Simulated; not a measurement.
# GeOF (quartet): from Hartree-Fock to the top rungs, cc-pVDZ, part 2 of 2

Gaussian basis; cc-pVDZ, core rule «outside noble gas», up to 16 orbitals frozen. Earlier steps stand in the parts before.

### 8 CCSDT(Q) on UHF

Input file in.yaml:

```yaml
crystal:
  periodic: [false, false, false]
  atoms:
    - {symbol: F, position_ang: [0.000000, -0.645985, 1.436381]}
    - {symbol: Ge, position_ang: [0.000000, 0.314554, -0.019243]}
    - {symbol: O, position_ang: [0.000000, -0.661055, -1.618255]}
basis:
  gaussian: {orbitals: cc-pVDZ}
magnetization: {spin_polarized: true, initial_magnetization: 3}
correlation: {method: ccsdt_q, electrons: outside_noble_gas}
```

Launch:

```
dft run in.yaml --threads 1 --pin off --events-out ev --progress --plain --max-ram 2393MiB
```

Standard output, shortened:

```text
Functional definition: HF
  name "HF"
  cite "Fock, Z. Phys. 61, 126 (1930) doi:10.1007/BF01340294"
  parent pbe
[...]
1009 factors; integrals over basis functions are off by at most 1.0e-7 eV
[...]
mean field -61213.49961082 eV, -2249.5546186972 hartree, gradient 1.9e-6 eV, S^2 3.787032; 10 other end points of the search recorded, 0 dependent functions left out
determinant -61213.49961082 eV, -2249.5546186972 hartree, with singles and doubles -61224.40326400 eV, -2249.9553205610 hartree
determinant -61213.39151808 eV, -2249.5506463624 hartree, with singles and doubles -61224.27979681 eV, -2249.9507832254 hartree
determinant -61211.54876369 eV, -2249.4829263875 hartree, with singles and doubles -61221.97728931 eV, -2249.8661676356 hartree
determinant -61210.75087181 eV, -2249.4536044020 hartree, with singles and doubles -61221.66865005 eV, -2249.8548253519 hartree
[...]
determinant -61210.10155557 eV, -2249.4297424701 hartree, with singles and doubles -61221.19202775 eV, -2249.8373098053 hartree
determinant -61213.49961082 eV, -2249.5546186972 hartree, with singles and doubles -61224.40742901 eV, -2249.9554736224 hartree
determinant -61213.39151808 eV, -2249.5506463624 hartree, with singles and doubles -61224.28203608 eV, -2249.9508655172 hartree
16 core orbitals not correlated: weight in the atoms' cores, before any rotation towards them, 0.956 or more for the frozen orbitals, at most 0.046 for the correlated occupied ones
reference -61213.49961082 eV, -2249.5546186972 hartree; 10, 7 occupied and 29, 32 virtual orbitals, 1009 factors
second order -10.34361738 eV of doubles, -0.00000000 eV of singles
cycle   1  -10.49592916 eV  change   -1.5e-1 eV  update   1.0e-1
[...]
cycle  29  -11.17622338 eV  change    5.1e-7 eV  update   1.2e-6
perturbative correction -0.03312611 eV, -0.0012173622 hartree
Total energy: -61224.70896031 eV, -2249.9665546932 hartree
```

Wall time 77 s (1 thread of Arm Neoverse V2, shared host); peak memory 0.83 GiB.

From the report: ⟨S²⟩ of the determinant 3.787 (pure quartet: 3.75); correlation -11.2093 eV; T1 0.023; largest double amplitude 0.05.

### 9 CASSCF and MRCISD+Q, 15 electrons in 11 orbitals

Input file in.yaml:

```yaml
crystal:
  periodic: [false, false, false]
  atoms:
    - {symbol: F, position_ang: [0.000000, -0.645985, 1.436381]}
    - {symbol: Ge, position_ang: [0.000000, 0.314554, -0.019243]}
    - {symbol: O, position_ang: [0.000000, -0.661055, -1.618255]}
basis:
  gaussian: {orbitals: cc-pVDZ}
magnetization: {spin_polarized: false, initial_magnetization: 3}
correlation: {method: fic_mrcisd_q, electrons: outside_noble_gas, active_space: {window: {electrons: 15, orbitals: 11}, shells: [{species: F, l: p, shell: 2}, {species: Ge, l: s, shell: 4}, {species: Ge, l: p, shell: 4}, {species: O, l: s, shell: 2}, {species: O, l: p, shell: 2}]}}
```

Same command.

Standard output, shortened:

```text
Functional definition: HF
  name "HF"
  cite "Fock, Z. Phys. 61, 126 (1930) doi:10.1007/BF01340294"
  parent pbe
[...]
1009 factors; integrals over basis functions are off by at most 1.0e-7 eV
[...]
mean field -61213.21738347 eV, -2249.5442470335 hartree, gradient 1.5e-6 eV, S^2 3.750000; 13 other end points of the search recorded, 0 dependent functions left out
reference -61213.21738347 eV, -2249.5442470335 hartree; 26, 23 occupied and 29, 32 virtual orbitals, 1009 factors
state -61214.85667221 eV, -2249.6044897834 hartree
contracted CI cycle   1: correlation 0.00000000 eV, 0.0000000000 hartree, residual 3.59e1 eV
contracted CI cycle   2: correlation -8.61832520 eV, -0.3167176095 hartree, residual 6.17e0 eV
contracted CI cycle   3: correlation -8.94721099 eV, -0.3288039391 hartree, residual 1.30e0 eV
contracted CI cycle   4: correlation -8.96375427 eV, -0.3294118936 hartree, residual 3.29e-1 eV
contracted CI cycle   5: correlation -8.96475027 eV, -0.3294484958 hartree, residual 8.02e-2 eV
contracted CI cycle   6: correlation -8.96480951 eV, -0.3294506730 hartree, residual 2.01e-2 eV
contracted CI cycle   7: correlation -8.96481316 eV, -0.3294508072 hartree, residual 5.88e-3 eV
contracted CI cycle   8: correlation -8.96481345 eV, -0.3294508179 hartree, residual 1.75e-3 eV
state -61214.85667221 eV, -2249.6044897834 hartree; corrected -61224.53914212 eV, -2249.9603139899 hartree
Total energy: -61224.53914212 eV, -2249.9603139899 hartree
Checks for a lower state left out: starts, orbital_swaps
```

Run time: 17 s. Hardware: 1 thread of Arm Neoverse V2, shared host; peak memory 0.96 GiB.

From the report: 12,656 determinants; active occupations 2.00, 2.00, 2.00, 1.99, 1.98, 1.96, 1.01, 1.00, 1.00, 0.04, 0.02.

### 10 CASSCF and MRCISD+Q(relaxed), 15 electrons in 11 orbitals

Input file in.yaml:

```yaml
crystal:
  periodic: [false, false, false]
  atoms:
    - {symbol: F, position_ang: [0.000000, -0.645985, 1.436381]}
    - {symbol: Ge, position_ang: [0.000000, 0.314554, -0.019243]}
    - {symbol: O, position_ang: [0.000000, -0.661055, -1.618255]}
basis:
  gaussian: {orbitals: cc-pVDZ}
magnetization: {spin_polarized: false, initial_magnetization: 3}
correlation: {method: fic_mrcisd_q_relaxed, electrons: outside_noble_gas, active_space: {window: {electrons: 15, orbitals: 11}, shells: [{species: F, l: p, shell: 2}, {species: Ge, l: s, shell: 4}, {species: Ge, l: p, shell: 4}, {species: O, l: s, shell: 2}, {species: O, l: p, shell: 2}]}}
```

Same command.

Standard output, shortened:

```text
Functional definition: HF
  name "HF"
  cite "Fock, Z. Phys. 61, 126 (1930) doi:10.1007/BF01340294"
  parent pbe
[...]
1009 factors; integrals over basis functions are off by at most 1.0e-7 eV
[...]
mean field -61213.21738347 eV, -2249.5442470335 hartree, gradient 1.5e-6 eV, S^2 3.750000; 13 other end points of the search recorded, 0 dependent functions left out
reference -61213.21738347 eV, -2249.5442470335 hartree; 26, 23 occupied and 29, 32 virtual orbitals, 1009 factors
state -61214.85667221 eV, -2249.6044897834 hartree
contracted CI cycle   1: correlation -0.00000000 eV, -0.0000000000 hartree, residual 3.59e1 eV
contracted CI cycle   2: correlation -8.61832520 eV, -0.3167176095 hartree, residual 6.44e0 eV
contracted CI cycle   3: correlation -8.96833645 eV, -0.3295802856 hartree, residual 1.79e0 eV
contracted CI cycle   4: correlation -9.00204845 eV, -0.3308191788 hartree, residual 6.34e-1 eV
contracted CI cycle   5: correlation -9.00630279 eV, -0.3309755229 hartree, residual 2.57e-1 eV
contracted CI cycle   6: correlation -9.00703230 eV, -0.3310023320 hartree, residual 1.18e-1 eV
contracted CI cycle   7: correlation -9.00719591 eV, -0.3310083443 hartree, residual 6.12e-2 eV
contracted CI cycle   8: correlation -9.00723859 eV, -0.3310099127 hartree, residual 2.90e-2 eV
contracted CI cycle   9: correlation -9.00724749 eV, -0.3310102399 hartree, residual 1.32e-2 eV
contracted CI cycle  10: correlation -9.00724921 eV, -0.3310103030 hartree, residual 5.72e-3 eV
contracted CI cycle  11: correlation -9.00724957 eV, -0.3310103162 hartree, residual 2.72e-3 eV
contracted CI cycle  12: correlation -9.00724965 eV, -0.3310103194 hartree, residual 1.27e-3 eV
state -61214.85667221 eV, -2249.6044897834 hartree; corrected -61224.59605046 eV, -2249.9624053328 hartree
Total energy: -61224.59605046 eV, -2249.9624053328 hartree
Checks for a lower state left out: starts, orbital_swaps
```

It took 22 s on 1 thread of Arm Neoverse V2, shared host; peak memory 0.97 GiB.

From the report: 12,656 determinants; active occupations 2.00, 2.00, 2.00, 1.99, 1.98, 1.96, 1.01, 1.00, 1.00, 0.04, 0.02.

### 11 CASSCF and NEVPT2, 15 electrons in 11 orbitals

Input file in.yaml:

```yaml
crystal:
  periodic: [false, false, false]
  atoms:
    - {symbol: F, position_ang: [0.000000, -0.645985, 1.436381]}
    - {symbol: Ge, position_ang: [0.000000, 0.314554, -0.019243]}
    - {symbol: O, position_ang: [0.000000, -0.661055, -1.618255]}
basis:
  gaussian: {orbitals: cc-pVDZ}
magnetization: {spin_polarized: false, initial_magnetization: 3}
correlation: {method: sc_nevpt2, electrons: outside_noble_gas, active_space: {window: {electrons: 15, orbitals: 11}, shells: [{species: F, l: p, shell: 2}, {species: Ge, l: s, shell: 4}, {species: Ge, l: p, shell: 4}, {species: O, l: s, shell: 2}, {species: O, l: p, shell: 2}]}}
```

Same command.

Standard output, shortened:

```text
Functional definition: HF
  name "HF"
  cite "Fock, Z. Phys. 61, 126 (1930) doi:10.1007/BF01340294"
  parent pbe
[...]
1009 factors; integrals over basis functions are off by at most 1.0e-7 eV
[...]
mean field -61213.21738347 eV, -2249.5442470335 hartree, gradient 1.5e-6 eV, S^2 3.750000; 13 other end points of the search recorded, 0 dependent functions left out
reference -61213.21738347 eV, -2249.5442470335 hartree; 26, 23 occupied and 29, 32 virtual orbitals, 1009 factors
state -61214.85667221 eV, -2249.6044897834 hartree
state -61214.85667221 eV, -2249.6044897834 hartree; corrected -61223.45085231 eV, -2249.9203200770 hartree
Total energy: -61223.45085231 eV, -2249.9203200770 hartree
Checks for a lower state left out: starts, orbital_swaps
```

It took 11 s on 1 thread of Arm Neoverse V2, shared host.

From the report: 12,656 determinants; active occupations 2.00, 2.00, 2.00, 1.99, 1.98, 1.96, 1.01, 1.00, 1.00, 0.04, 0.02.

### 12 How many determinants matter

Natural occupations of the CASSCF valence state about the gap (report; correlated orbitals 4 to 11): 1.993, 1.979, 1.960, 1.008, 1.003, 1.000, 0.042, 0.024. The count of effectively unpaired electrons, Σ n²(2 − n)², is 3.02; a single determinant of this spin has 3.

### 13 All levels against the top one

The yardstick is UCCSDT(Q), where the cluster series has nearly closed. Rows without a time come out of other runs: HF, MP2 and CCSD of CCSD(T), CCSDT of CCSDT(Q), CASSCF and MRCISD of the multireference runs. The times of RCCSD(T), UCCSD(T) include forces.

Differences are taken before rounding.

```
                   method  energy from the lowest RHF (meV)  from UCCSDT(Q) (meV)  time
                      RHF                               0.0              +11491.9      
                      UHF                            -282.2              +11209.7      
                     RMP2                          -10650.6                +841.4      
                     UMP2                          -10625.8                +866.1      
                    RCCSD                          -11166.6                +325.3      
                    UCCSD                          -11190.0                +301.9      
                 RCCSD(T)                          -11414.5                 +77.4  23 s
                 UCCSD(T)                          -11425.0                 +66.9  21 s
                  BCCD(T)                          -11418.2                 +73.7  17 s
                   RCCSDT                          -11447.1                 +44.9      
                   UCCSDT                          -11458.8                 +33.1      
                RCCSDT(Q)                          -11476.0                 +15.9  91 s
                UCCSDT(Q)                          -11491.9                     0  77 s
           CASSCF valence                           -1639.6               +9852.3      
           NEVPT2 valence                          -10233.8               +1258.1  11 s
           MRCISD valence                          -10604.5                +887.5      
         MRCISD+Q valence                          -11322.1                +169.8  17 s
MRCISD+Q(relaxed) valence                          -11379.0                +112.9  22 s
```

Among the levels timed on like hardware and quicker than the yardstick, those that no quicker one beats, quickest first: NEVPT2 valence (11 s, +1258.1 meV); BCCD(T) (17 s, +73.7 meV); UCCSD(T) (21 s, +66.9 meV).

Not comparable, so not listed: CISD (they don't share determinant, frozen orbitals or solution with the rows shown, or repeat one).

With the free atoms at the same levels and basis (separate runs), the atomisation energy is 4.890 eV at UCCSDT(Q), 4.843 eV at RCCSD(T), 4.841 eV at UCCSD(T), 2.629 eV at RHF.

### 14 What came out

The summary covers parts 1 to 2.

| quantity | value |
| --- | --- |
| UCCSDT(Q) below the RHF energy | -11.4919 eV |
| RMP2 from UCCSDT(Q) | +841.4 meV |
| UMP2 from UCCSDT(Q) | +866.1 meV |
| RCCSD from UCCSDT(Q) | +325.3 meV |
| RCCSD(T) from UCCSDT(Q) | +77.4 meV |
| UCCSD(T) from UCCSDT(Q) | +66.9 meV |
| RCCSDT(Q) from UCCSDT(Q) | +15.9 meV |
| NEVPT2 valence from UCCSDT(Q) | +1258.1 meV |
| MRCISD+Q valence from UCCSDT(Q) | +169.8 meV |
| MRCISD+Q(relaxed) valence from UCCSDT(Q) | +112.9 meV |
| levels within 1 kcal/mol (43 meV) | UCCSDT, RCCSDT(Q) |
| T1 diagnostic | 0.030 |
| effectively unpaired electrons | 3.02 |

In words: RCCSD(T) lands +77.4 meV from the yardstick (0.7 % of the correlation energy). One determinant dominates. Of the multireference levels listed MRCISD+Q(relaxed) valence comes nearest in total energy (+112.9 meV), which doesn't show that its space is the better one. These misses are within one basis, not against nature; the frozen cores of restricted and unrestricted runs differ, which can shift their rows.

UCCSD(T) reaches 66.9 meV from the reference in 21 s, where UCCSDT(Q) took 77 s; the quickest level in the cost chart, NEVPT2 valence, takes 11 s and misses by 1258.1 meV.
